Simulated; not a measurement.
Runs of the program on GdO. It takes space group F-43m (No. 216, cubic). The conventional cell has a = 5.400 Å, b = 5.400 Å, c = 5.400 Å, α = 90.00°, β = 90.00°, γ = 90.00°. Around Gd (site symmetry -43m) lie 4 O at 2.34 Å. O (site symmetry -43m) has 4 Gd at 2.34 Å as nearest neighbours.

```tsv
task	level	U	fixed moment (μB)	k mesh	points for each segment of the path	hubbard projectors	double counting	gap on the mesh (eV)	pressure (GPa)	moment (μB)
band structure	PBE+U	Gd f U = 2 eV	-	9 × 9 × 9	14	ortho-atomic (the default)	fll (the default)	none	-0.6	7.84
single point	PBE	-	10.5	7 × 7 × 7	-	-	-	-	16.2	10.50
band structure	PBE+U	Gd f U = 3 eV	-	9 × 9 × 9	14	ortho-atomic (the default)	fll (the default)	none	-0.5	(c)
band structure	PBE+U	Gd f U = 8 eV	-	9 × 9 × 9	14	ortho-atomic (the default)	fll (the default)	none	(a)	7.93
band structure	PBE+U	Gd f U = 6 eV	-	9 × 9 × 9	14	ortho-atomic (the default)	fll (the default)	none	(b)	7.93
single point	PBE	-	1.8	7 × 7 × 7	-	-	-	-	-1.8	1.80
band structure	PBE	-	-	9 × 9 × 9	14	-	-	none	-0.6	7.54
single point	PBE	-	14.0	7 × 7 × 7	-	-	-	-	54.6	14.00
```

Alike in all rows: potentials or basis built-in PAW; spin collinear, ferromagnetic start; cell as given; cutoff (eV) 420; smearing fermi-dirac 0.05 eV.

**Question.** Fill in the values left out.

**Answer.** (a) 0.0; (b) -0.2; (c) 7.86.

Caveats: spin-orbit coupling is left out, which moves the levels of the heavy elements; a cell with one magnetic atom can't hold antiferromagnetic order, which such compounds often take; the magnetic or orbital state may not be the lowest (some runs); without U or exact exchange the f levels are misplaced, which can close gaps and shift moments and volumes (some runs); the total moment is fixed, so each spin has its own Fermi level (some runs); the thresholds are loose for stress (some runs); the pressure on the cell as given is tens of GPa (some runs).

A k mesh can miss the band edges, and the runs leave out spin-orbit coupling on Gd.

A gap of «none» marks a metal or a gap under the smearing width.

Wall time of the runs with 2 atoms in the input: PBE single point (3 runs), 2.7 to 5.1 s each; PBE+U band structure (4 runs), 11 to 12 s each; PBE band structure, 13 s. They ran on 2 threads of Arm Neoverse V1. Launch command: `dft run input.yaml --threads 2 --pin off --max-ram 5632MiB --backend cpu --events-out ev --progress --plain --runs-dir out`. The times give a sense of scale, and aren't a controlled comparison. The hosts were shared, and the program was a development build.
